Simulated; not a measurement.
**Ti3InC: a line through a two-coordinate scan**

How does the energy of Ti₃InC (Pm-3m, No. 221; 5 atoms in the cell) vary with amplitude of mode 10 (269 cm⁻¹), at amplitude of mode 4 (169 cm⁻¹) = −0.088 Å?

Computed with an electronic-structure code (DFT PBEsol, scalar-relativistic, plane waves, PAW, unless a step's input says otherwise).

6 further runs of the same task are left out: 6 set aside as unsound or not needed.

### 1 Starting point

The structure is cubic, space group Pm-3m (No. 221). Conventional cell: a = 4.199 Å, b = 4.199 Å, c = 4.199 Å, α = 90.00°, β = 90.00°, γ = 90.00°. Ti (site symmetry 4/mmm) has 2 C at 2.10 Å as nearest neighbours. In (site symmetry m-3m) has 12 Ti at 2.97 Å as nearest neighbours. C (site symmetry m-3m) is surrounded by 6 Ti at 2.10 Å.

As a file:

```cif
data_structure
_symmetry_space_group_name_H-M 'P 1'
_symmetry_Int_Tables_number 1
_cell_length_a 4.1989
_cell_length_b 4.1989
_cell_length_c 4.1989
_cell_angle_alpha 90.000
_cell_angle_beta 90.000
_cell_angle_gamma 90.000
_cell_volume 74.03
loop_
_atom_site_label
_atom_site_type_symbol
_atom_site_fract_x
_atom_site_fract_y
_atom_site_fract_z
_atom_site_occupancy
Ti1 Ti 0.50000 0.50000 0.00000 1
Ti2 Ti 0.50000 0.00000 0.50000 1
Ti3 Ti 0.00000 0.50000 0.50000 1
In1 In 0.00000 0.00000 0.00000 1
C1 C 0.50000 0.50000 0.50000 1
```

It goes back to an entry of the Materials Project, which need not be the stable form.

This cell was relaxed beforehand with the same method: volume 14.81 Å³/atom, gap on the mesh none (metal).

### 2 What is varied

The energy is mapped over two normal modes frozen in (zone-centre modes of the cell shown).

- amplitude of mode 4 (169 cm⁻¹), largest displacement: 11 values from −0.147 to 0.147 Å
- amplitude of mode 10 (269 cm⁻¹), largest displacement: 11 values from −0.122 to 0.122 Å

Nothing else is relaxed (the cell and all other modes fixed). Energies count from the relaxed high-symmetry cell. Points are written as (first, second).

The modes come from a phonon run on the reference cell, made beforehand.

Displacement patterns for an amplitude of 1 (Å):

```tsv
atom	x1	y1	z1	x2	y2	z2
Ti1	0.444	0.000	0.000	1.000	0.000	0.000
Ti2	0.444	0.000	0.000	-1.000	0.000	0.000
Ti3	1.000	0.000	0.000	0.000	0.000	0.000
In4	-0.882	0.000	0.000	0.000	0.000	0.000
C5	0.902	0.000	0.000	0.000	0.000	0.000
```

### 3 Grid point (−0.088 Å, −0.122 Å)

input.yaml

```yaml
crystal:
  lattice:
    - [4.1989175533, 0.0, 0.0]
    - [0.0, 4.1989175533, 0.0]
    - [0.0, 0.0, 4.1989175533]
  atoms:
    - { symbol: Ti, position: [0.4616134003, 0.5, 0.0] }
    - { symbol: Ti, position: [0.5197236149, 0.0, 0.5] }
    - { symbol: Ti, position: [-0.0210054136, 0.5, 0.5] }
    - { symbol: In, position: [0.0185201555, 0.0, 0.0] }
    - { symbol: C, position: [0.4810473744, 0.5, 0.5] }
basis:
  ecutwfc: 520.0
kpoints:
  mp_grid: { grid: [10, 10, 10] }
hamiltonian:
  xc: pbesol
scf:
  occupations: { method: gaussian, width: 0.15 }
output:
  forces: true
  stress: true
  eigenvalues: true
```

The run is started by

```console
$ dft run input.yaml --threads 4 --pin off --max-ram 8192MiB --backend cpu --events-out ev --progress --plain --runs-dir out
```

Standard output (excerpt; [...] marks lines left out):

```text
Warning: RAYON_NUM_THREADS=4 ignored (pool sized by the plan → 4); use --threads N
[...]
Pseudopotentials: kind: paw
Pseudopotential: Ti, paw, valence charge 12, recommended cutoff 420 eV (normal), Ti.paw
Pseudopotential: In, paw, valence charge 13, recommended cutoff 420 eV (normal), In.paw
Pseudopotential: C, paw, valence charge 4, recommended cutoff 420 eV (normal), C.paw
Functional definition: PBEsol
[...]
Crystal: 5 atoms, lattice volume = 74.031 Å³
Basis set: ecut = 520 eV, 1935 PW (Γ), exchange–correlation on 64×64×64 points (8 copies of the dense FFT grid, shifted against one another)
Bands: 32, of which v1, the nominal top of the filled ones, is band 27 counted from 1 (26 counted from 0)
Symmetry: 4 space group operations
Space group: Pmm2 (ITA 25), of the structure as read, at distance tolerance 4.2e-5 Å
k-points: 216 of 1000 (time reversal used)
[...]
SCF iter   1: F=—  HF=-13196.717831 eV  |F-HF|=—  |Δ(HF+E_count)|=         —  Δρ=9.54e-3  dr2=1.01e-1  ethr=1.77e-3  ⟨swp⟩=4.8  Hψ=27200  notcnv=0
[...]
SCF iter   7: F=-13196.693336 eV  HF=-13196.693336 eV  |F-HF|=1.03e-8  |Δ(HF+E_count)|=   3.87e-8  Δρ=4.74e-6  dr2=2.12e-8  ethr=1.89e-10  ⟨swp⟩=6.0  Hψ=26219  notcnv=0
[...]
SCF converged after 7 iterations
Free energy (F): -13196.693336 eV
[...]
E sigma→0 (E₀):  -13196.673584 eV
Entropy (-TS):   -0.039505 eV (-7.901 meV/atom)
Fermi energy:    14.230682 eV
[...]
--- Forces (eV/Å), atoms counted from 1 ---
  atom   1  Ti     1.75401268     0.00000000     0.00000000
  atom   2  Ti    -1.33674310     0.00000000     0.00000000
  atom   3  Ti     0.42993871     0.00000000     0.00000000
  atom   4  In    -0.94609215     0.00000000     0.00000000
  atom   5  C      0.09888251     0.00000000     0.00000000
[...]
--- Stress (GPa, compression-positive) ---
        1.238220       0.000000       0.000000
        0.000000       2.007570       0.000000
        0.000000       0.000000      -0.242104
  P = ⅓ Tr σ = 1.0012 GPa (10.012 kbar)
--- Band table (eV; the first three rows and the last of 216) ---
[...]
```

It took 17 s on 4 threads of Intel Xeon at 2.70GHz, shared host; peak memory 0.81 GiB.

That is 256 meV from the zero.

### 4 Grid point (−0.088 Å, −0.098 Å)

input.yaml: that of step 3 with these lines changed.

```diff
@@ -6,4 +6,4 @@
   atoms:
-    - { symbol: Ti, position: [0.4616134003, 0.5, 0.0] }
-    - { symbol: Ti, position: [0.5197236149, 0.0, 0.5] }
+    - { symbol: Ti, position: [0.4674244218, 0.5, 0.0] }
+    - { symbol: Ti, position: [0.5139125934, 0.0, 0.5] }
     - { symbol: Ti, position: [-0.0210054136, 0.5, 0.5] }
@@ -23 +23,5 @@
   eigenvalues: true
+  write_density: true
+  write_potential: true
+  elf: true
+  volumetric_format: npy
```

The run is started by

```console
$ dft run input.yaml --threads 4 --pin off --max-ram 8192MiB --backend cpu --events-out ev --progress --plain --runs-dir out
```

Standard output:

```text
Warning: RAYON_NUM_THREADS=4 ignored (pool sized by the plan → 4); use --threads N
Engine: dft, x86_64-unknown-linux-gnu
Pseudopotentials: kind: paw
Pseudopotential: Ti, paw, valence charge 12, recommended cutoff 420 eV (normal), Ti.paw
Pseudopotential: In, paw, valence charge 13, recommended cutoff 420 eV (normal), In.paw
Pseudopotential: C, paw, valence charge 4, recommended cutoff 420 eV (normal), C.paw
Functional definition: PBEsol
  exchange = pbesol_x
  correlation = pbesol_c
Crystal: 5 atoms, lattice volume = 74.031 Å³
Basis set: ecut = 520 eV, 1935 PW (Γ), exchange–correlation on 64×64×64 points (8 copies of the dense FFT grid, shifted against one another)
Bands: 32, of which v1, the nominal top of the filled ones, is band 27 counted from 1 (26 counted from 0)
Symmetry: 4 space group operations
Space group: Pmm2 (ITA 25), of the structure as read, at distance tolerance 4.2e-5 Å
k-points: 216 of 1000 (time reversal used)
Non-local potential: Ti, projectors of the file, l = 0: 3, l = 1: 2, l = 2: 3, l = 3: 1
Non-local potential: In, projectors of the file, l = 0: 2, l = 1: 2, l = 2: 2, l = 3: 2
Non-local potential: C, projectors of the file, l = 0: 2, l = 1: 2, l = 2: 1
PAW form: soft (Blöchl's): semilocal exchange-correlation on the pseudo side does not see the compensation charge
PAW frozen core: Ti, regenerated for the run's functional, and the local potential with it (the file was generated under x = pbe(κ = 0.804, μ = 0.2195149727645171), c = pbe(β = 0.06672455060314922))
PAW frozen core: In, regenerated for the run's functional, and the local potential with it (the file was generated under x = pbe(κ = 0.804, μ = 0.2195149727645171), c = pbe(β = 0.06672455060314922))
PAW frozen core: C, regenerated for the run's functional, and the local potential with it (the file was generated under x = pbe(κ = 0.804, μ = 0.2195149727645171), c = pbe(β = 0.06672455060314922))
PAW one-centre angular grid: Ti, 590 points (default); XC on 64 Gauss nodes
PAW one-centre angular grid: In, 590 points (default); XC on 64 Gauss nodes
PAW one-centre angular grid: C, 110 points (default); XC on 64 Gauss nodes
Initial density: superposition of atomic densities (neutral atoms: chi_scale 0, normalization atom), corrected by the library's trained network
Initial wavefunctions: pseudopotential atomic-orbital guess
Functional: x = pbesol(κ = 0.804, μ = 0.12345679012345678), c = pbesol(β = 0.046)
SCF iter   1: F=—  HF=-13196.785982 eV  |F-HF|=—  |Δ(HF+E_count)|=         —  Δρ=9.50e-3  dr2=1.01e-1  ethr=1.77e-3  ⟨swp⟩=4.8  Hψ=27198  notcnv=0
preconditioner: auto → Kerker (q_TF=auto, 2.580 Å⁻¹)  [metal: Δε(μ)=0.003 eV  Ē_g=8.327 eV  σ=0.150 eV  W_gap=0.01  n_scr=18 (ndim 8)  ℏωp=23.2 eV  f_vac=0.000  D(μ)=3.42/eV (n_scr^D=26)]
SCF iter   2: F=—  HF=-13196.765694 eV  |F-HF|=—  |Δ(HF+E_count)|=   2.03e-2  Δρ=3.91e-3  dr2=1.82e-2  ethr=1.90e-4  ⟨swp⟩=2.0  Hψ=9430  notcnv=0
SCF iter   3: F=—  HF=-13196.761486 eV  |F-HF|=—  |Δ(HF+E_count)|=   4.21e-3  Δρ=7.71e-4  dr2=5.48e-4  ethr=3.43e-5  ⟨swp⟩=2.0  Hψ=8827  notcnv=0
SCF iter   4: F=—  HF=-13196.761372 eV  |F-HF|=—  |Δ(HF+E_count)|=   1.15e-4  Δρ=2.78e-4  dr2=6.57e-5  ethr=1.03e-6  ⟨swp⟩=2.1  Hψ=8798  notcnv=0
SCF iter   5: F=—  HF=-13196.761273 eV  |F-HF|=—  |Δ(HF+E_count)|=   9.86e-5  Δρ=6.72e-5  dr2=3.51e-6  ethr=1.24e-7  ⟨swp⟩=2.0  Hψ=9065  notcnv=0
SCF iter   6: F=—  HF=-13196.761273 eV  |F-HF|=—  |Δ(HF+E_count)|=   4.11e-7  Δρ=1.65e-5  dr2=1.97e-7  ethr=6.62e-9  ⟨swp⟩=2.1  Hψ=9235  notcnv=0
SCF iter   7: F=-13196.761273 eV  HF=-13196.761273 eV  |F-HF|=1.07e-8  |Δ(HF+E_count)|=   4.37e-8  Δρ=4.84e-6  dr2=2.22e-8  ethr=1.89e-10  ⟨swp⟩=10.1  Hψ=44337  notcnv=0
SCF 1 converged in 7 iterations: F = -13196.761273 eV  dr2 = 2.22e-8
SCF converged after 7 iterations
Free energy (F): -13196.761273 eV
Harris-Foulkes:  -13196.761273 eV  (|F-HF|=1.07e-8)
Internal energy: -13196.722455 eV  (E = F + TS)
E sigma→0 (E₀):  -13196.741864 eV
Entropy (-TS):   -0.038818 eV (-7.764 meV/atom)
Fermi energy:    14.230620 eV
--- Per-component energies (eV) ---
  E_band       = -392.925132
  E_kinetic    = 1155.687998
  E_local      = -3352.092925  (includes V_loc(G=0)·N_el)
  E_nonlocal   = 420.426401
  E_hartree    = 1366.132480
  E_xc         = -555.931203
  E_vxc        = -529.974328  (∫ρ·V_xc dr)
  E_paw        = -7245.557910  (= ΣΔE_a)
  E_vpaw       = -819.240528  (= ΣTr[D̂ρ^β])
  E_aug_tail   = 0.000193  (compensation charges beyond the density's cutoff)
  E_ewald      = -4986.062645
  E_core_change = 0.675156  (= ΣΔE_core)
  E_smearing   = -0.038818  (= −TS)
  E_closure    = -0.000000  (closes the sum)
  Σ components = -13196.761273   (vs F -13196.761273, Δ=0.00e0)
--- Forces (eV/Å), atoms counted from 1 ---
  atom   1  Ti     1.44331022     0.00000000     0.00000000
  atom   2  Ti    -1.03385292     0.00000000     0.00000000
  atom   3  Ti     0.43462323     0.00000000     0.00000000
  atom   4  In    -0.94320928     0.00000000     0.00000000
  atom   5  C      0.09912598     0.00000000     0.00000000
  max |Σ_I F_I| component: 2.77e-6 eV/Å
--- Stress (GPa, compression-positive) ---
        0.914925       0.000000       0.000000
        0.000000       1.573788       0.000000
        0.000000       0.000000      -0.221689
  P = ⅓ Tr σ = 0.7557 GPa (7.557 kbar)
--- Band table (eV; the first three rows and the last of 216) ---
  k-point 0: bands = ["-42.4832", "-42.3863", "-42.3598", "-19.0373", "-19.0309", "-19.0303", "-18.8126", "-18.7956", "-18.7951", "-18.6166", "-18.6144", "-18.6077", "0.0129", "0.0216", "0.0294", "0.0382", "0.0384", "2.4473", "6.6570", "12.1099", "12.1240", "12.2100", "12.7384", "12.8281", "12.8520", "12.8575", "12.9575", "15.5077", "15.6264", "15.7298", "16.0999", "16.3592"]
  k-point 1: bands = ["-42.4810", "-42.3878", "-42.3605", "-19.0315", "-19.0281", "-19.0193", "-18.8158", "-18.7984", "-18.7942", "-18.6274", "-18.6176", "-18.6118", "0.0155", "0.0280", "0.0297", "0.0398", "0.0400", "2.5148", "6.7171", "11.8042", "12.0385", "12.0553", "12.7224", "12.8563", "12.8803", "12.9656", "12.9773", "15.3938", "15.5071", "15.6416", "15.7388", "16.3545"]
  k-point 2: bands = ["-42.4746", "-42.3926", "-42.3621", "-19.0152", "-19.0141", "-18.9940", "-18.8241", "-18.8067", "-18.7926", "-18.6580", "-18.6262", "-18.6231", "0.0215", "0.0308", "0.0437", "0.0438", "0.0459", "2.7027", "6.8795", "11.0953", "11.8778", "11.8811", "12.6372", "12.7391", "12.8227", "13.0259", "13.1715", "15.0349", "15.2525", "15.4242", "15.7158", "16.3525"]
  k-point 215: bands = ["-42.4257", "-42.4146", "-42.3874", "-19.2097", "-19.0180", "-19.0115", "-18.9997", "-18.6913", "-18.6620", "-18.6608", "-18.5848", "-18.5570", "-0.0002", "0.0081", "0.0083", "0.1165", "0.1277", "5.0213", "8.3842", "9.0621", "9.0661", "9.0972", "12.5209", "12.5423", "12.5519", "14.5283", "14.5378", "14.5859", "14.5910", "14.6120", "14.6327", "16.0532"]
```

Wall time 27 s (4 threads of Intel Xeon at 2.70GHz, shared host); peak memory 0.83 GiB.

Density in a lattice plane of the grid's cell (edges 4.20 and 4.20 Å, at 0.500 of the third edge), which holds Ti and C.

Values in e/Å³, 12 rows by 12 columns:
```
0.14 0.15 0.18 0.43 2.40 6.61 7.09 3.45 0.51 0.17 0.13 0.13
0.15 0.16 0.17 0.25 0.66 1.85 2.02 0.91 0.27 0.16 0.14 0.14
0.30 0.24 0.20 0.24 0.35 0.52 0.55 0.42 0.27 0.19 0.19 0.26
1.87 0.89 0.35 0.33 0.53 0.82 0.91 0.69 0.41 0.30 0.52 1.41
7.55 4.05 0.90 0.49 0.89 1.48 1.61 1.25 0.65 0.50 2.11 6.19
9.86 6.06 1.36 0.57 1.09 1.70 1.74 1.51 0.78 0.63 3.29 8.61
7.55 4.05 0.90 0.49 0.89 1.48 1.61 1.25 0.65 0.50 2.11 6.19
1.87 0.89 0.35 0.33 0.53 0.82 0.91 0.69 0.41 0.30 0.52 1.41
0.30 0.24 0.20 0.24 0.35 0.52 0.55 0.42 0.27 0.19 0.19 0.26
0.15 0.16 0.17 0.25 0.66 1.85 2.02 0.91 0.27 0.16 0.14 0.14
0.14 0.15 0.18 0.43 2.40 6.61 7.09 3.45 0.51 0.17 0.13 0.13
0.14 0.15 0.19 0.61 4.00 9.21 9.65 5.50 0.78 0.18 0.13 0.13
```
Columns run along the first of these edges and rows up along the second, over one cell in 12 and 12 even steps from the bottom left corner. Atoms in the plane (fractional): Ti at (0.47, 0.00), Ti at (0.98, 0.50), C at (0.48, 0.50).

ELF in the same plane.

Values, 12 rows by 12 columns:
```
0.48 0.42 0.20 0.18 0.59 0.52 0.48 0.61 0.24 0.11 0.28 0.43
0.24 0.28 0.23 0.14 0.24 0.42 0.43 0.29 0.12 0.16 0.21 0.22
0.13 0.13 0.19 0.28 0.27 0.25 0.26 0.29 0.32 0.22 0.11 0.11
0.56 0.36 0.15 0.41 0.72 0.76 0.76 0.76 0.63 0.21 0.21 0.50
0.42 0.60 0.27 0.39 0.79 0.60 0.47 0.72 0.69 0.20 0.48 0.56
0.05 0.55 0.34 0.37 0.77 0.32 0.11 0.59 0.69 0.21 0.53 0.30
0.42 0.60 0.27 0.39 0.79 0.60 0.47 0.72 0.69 0.20 0.48 0.56
0.56 0.36 0.15 0.41 0.72 0.76 0.76 0.76 0.63 0.21 0.21 0.50
0.13 0.13 0.19 0.28 0.27 0.25 0.26 0.29 0.32 0.22 0.11 0.11
0.24 0.28 0.23 0.14 0.24 0.42 0.43 0.29 0.12 0.16 0.21 0.22
0.48 0.42 0.20 0.18 0.59 0.52 0.48 0.61 0.24 0.11 0.28 0.43
0.55 0.44 0.18 0.25 0.66 0.18 0.10 0.60 0.37 0.10 0.28 0.49
```
Columns run along the first of these edges and rows up along the second, over one cell in 12 and 12 even steps from the bottom left corner. Atoms in the plane (fractional): Ti at (0.47, 0.00), Ti at (0.98, 0.50), C at (0.48, 0.50).

Both are smooth fields of the valence electrons: close to the nuclei they are not physical.

The highest ELF values outside the cores: 0.80 beside C, off the lines to its neighbours, 0.7 Å from C; 0.56 between the atoms, 1.9 Å from In.

On the map this point reads 189 meV.

### 5 Point (−0.088 Å, −0.049 Å)

input.yaml: that of step 4 with these lines changed.

```diff
@@ -6,4 +6,4 @@
   atoms:
-    - { symbol: Ti, position: [0.4674244218, 0.5, 0.0] }
-    - { symbol: Ti, position: [0.5139125934, 0.0, 0.5] }
+    - { symbol: Ti, position: [0.4790464647, 0.5, 0.0] }
+    - { symbol: Ti, position: [0.5022905505, 0.0, 0.5] }
     - { symbol: Ti, position: [-0.0210054136, 0.5, 0.5] }
@@ -23,5 +23 @@
   eigenvalues: true
-  write_density: true
-  write_potential: true
-  elf: true
-  volumetric_format: npy
```

The run is started by

```console
$ dft run input.yaml --threads 4 --pin off --max-ram 8192MiB --backend cpu --events-out ev --progress --plain --runs-dir out
```

Standard output (excerpt; [...] marks lines left out):

```text
Warning: RAYON_NUM_THREADS=4 ignored (pool sized by the plan → 4); use --threads N
[...]
Pseudopotentials: kind: paw
Pseudopotential: Ti, paw, valence charge 12, recommended cutoff 420 eV (normal), Ti.paw
Pseudopotential: In, paw, valence charge 13, recommended cutoff 420 eV (normal), In.paw
Pseudopotential: C, paw, valence charge 4, recommended cutoff 420 eV (normal), C.paw
Functional definition: PBEsol
[...]
Crystal: 5 atoms, lattice volume = 74.031 Å³
Basis set: ecut = 520 eV, 1935 PW (Γ), exchange–correlation on 64×64×64 points (8 copies of the dense FFT grid, shifted against one another)
Bands: 32, of which v1, the nominal top of the filled ones, is band 27 counted from 1 (26 counted from 0)
Symmetry: 4 space group operations
Space group: Pmm2 (ITA 25), of the structure as read, at distance tolerance 4.2e-5 Å
k-points: 216 of 1000 (time reversal used)
[...]
SCF iter   1: F=—  HF=-13196.877150 eV  |F-HF|=—  |Δ(HF+E_count)|=         —  Δρ=9.47e-3  dr2=1.01e-1  ethr=1.77e-3  ⟨swp⟩=4.8  Hψ=27177  notcnv=0
[...]
SCF iter   7: F=-13196.852033 eV  HF=-13196.852033 eV  |F-HF|=1.11e-8  |Δ(HF+E_count)|=   4.80e-8  Δρ=4.88e-6  dr2=2.23e-8  ethr=1.89e-10  ⟨swp⟩=6.3  Hψ=26524  notcnv=0
[...]
SCF converged after 7 iterations
Free energy (F): -13196.852033 eV
[...]
E sigma→0 (E₀):  -13196.833068 eV
Entropy (-TS):   -0.037929 eV (-7.586 meV/atom)
Fermi energy:    14.230786 eV
[...]
--- Forces (eV/Å), atoms counted from 1 ---
  atom   1  Ti     0.82016624     0.00000000     0.00000000
  atom   2  Ti    -0.42096788     0.00000000     0.00000000
  atom   3  Ti     0.44029511     0.00000000     0.00000000
  atom   4  In    -0.93899061     0.00000000     0.00000000
  atom   5  C      0.09949334     0.00000000     0.00000000
[...]
--- Stress (GPa, compression-positive) ---
        0.463894       0.000000       0.000000
        0.000000       0.853767       0.000000
        0.000000       0.000000      -0.040577
  P = ⅓ Tr σ = 0.4257 GPa (4.257 kbar)
--- Band table (eV; the first three rows and the last of 216) ---
[...]
```

It took 20 s on 4 threads of Intel Xeon at 2.70GHz, shared host; peak memory 0.81 GiB.

Energy on the map's scale: 98 meV.

### 6 Point (−0.088 Å, −0.024 Å)

input.yaml: that of step 5 with these lines changed.

```diff
@@ -6,4 +6,4 @@
   atoms:
-    - { symbol: Ti, position: [0.4790464647, 0.5, 0.0] }
-    - { symbol: Ti, position: [0.5022905505, 0.0, 0.5] }
+    - { symbol: Ti, position: [0.4848574861, 0.5, 0.0] }
+    - { symbol: Ti, position: [0.496479529, 0.0, 0.5] }
     - { symbol: Ti, position: [-0.0210054136, 0.5, 0.5] }
```

The run is started by

```console
$ dft run input.yaml --threads 4 --pin off --max-ram 8192MiB --backend cpu --events-out ev --progress --plain --runs-dir out
```

Standard output (excerpt; [...] marks lines left out):

```text
Warning: RAYON_NUM_THREADS=4 ignored (pool sized by the plan → 4); use --threads N
[...]
Pseudopotentials: kind: paw
Pseudopotential: Ti, paw, valence charge 12, recommended cutoff 420 eV (normal), Ti.paw
Pseudopotential: In, paw, valence charge 13, recommended cutoff 420 eV (normal), In.paw
Pseudopotential: C, paw, valence charge 4, recommended cutoff 420 eV (normal), C.paw
Functional definition: PBEsol
[...]
Crystal: 5 atoms, lattice volume = 74.031 Å³
Basis set: ecut = 520 eV, 1935 PW (Γ), exchange–correlation on 64×64×64 points (8 copies of the dense FFT grid, shifted against one another)
Bands: 32, of which v1, the nominal top of the filled ones, is band 27 counted from 1 (26 counted from 0)
Symmetry: 4 space group operations
Space group: Pmm2 (ITA 25), of the structure as read, at distance tolerance 4.2e-5 Å
k-points: 216 of 1000 (time reversal used)
[...]
SCF iter   1: F=—  HF=-13196.899982 eV  |F-HF|=—  |Δ(HF+E_count)|=         —  Δρ=9.48e-3  dr2=1.01e-1  ethr=1.77e-3  ⟨swp⟩=4.8  Hψ=27179  notcnv=0
[...]
SCF iter   7: F=-13196.874750 eV  HF=-13196.874750 eV  |F-HF|=1.13e-8  |Δ(HF+E_count)|=   4.93e-8  Δρ=4.92e-6  dr2=2.26e-8  ethr=1.89e-10  ⟨swp⟩=6.4  Hψ=26610  notcnv=0
[...]
SCF converged after 7 iterations
Free energy (F): -13196.874750 eV
[...]
E sigma→0 (E₀):  -13196.855897 eV
Entropy (-TS):   -0.037708 eV (-7.542 meV/atom)
Fermi energy:    14.230874 eV
[...]
--- Forces (eV/Å), atoms counted from 1 ---
  atom   1  Ti     0.50875957     0.00000000     0.00000000
  atom   2  Ti    -0.11208480     0.00000000     0.00000000
  atom   3  Ti     0.44159265     0.00000000     0.00000000
  atom   4  In    -0.93786694     0.00000000     0.00000000
  atom   5  C      0.09959584     0.00000000     0.00000000
[...]
--- Stress (GPa, compression-positive) ---
        0.347400       0.000000       0.000000
        0.000000       0.563722       0.000000
        0.000000       0.000000       0.117040
  P = ⅓ Tr σ = 0.3427 GPa (3.427 kbar)
--- Band table (eV; the first three rows and the last of 216) ---
[...]
```

It took 20 s on 4 threads of Intel Xeon at 2.70GHz, shared host; peak memory 0.81 GiB.

On the map this point reads 75 meV.

[end of part 1 of 2]
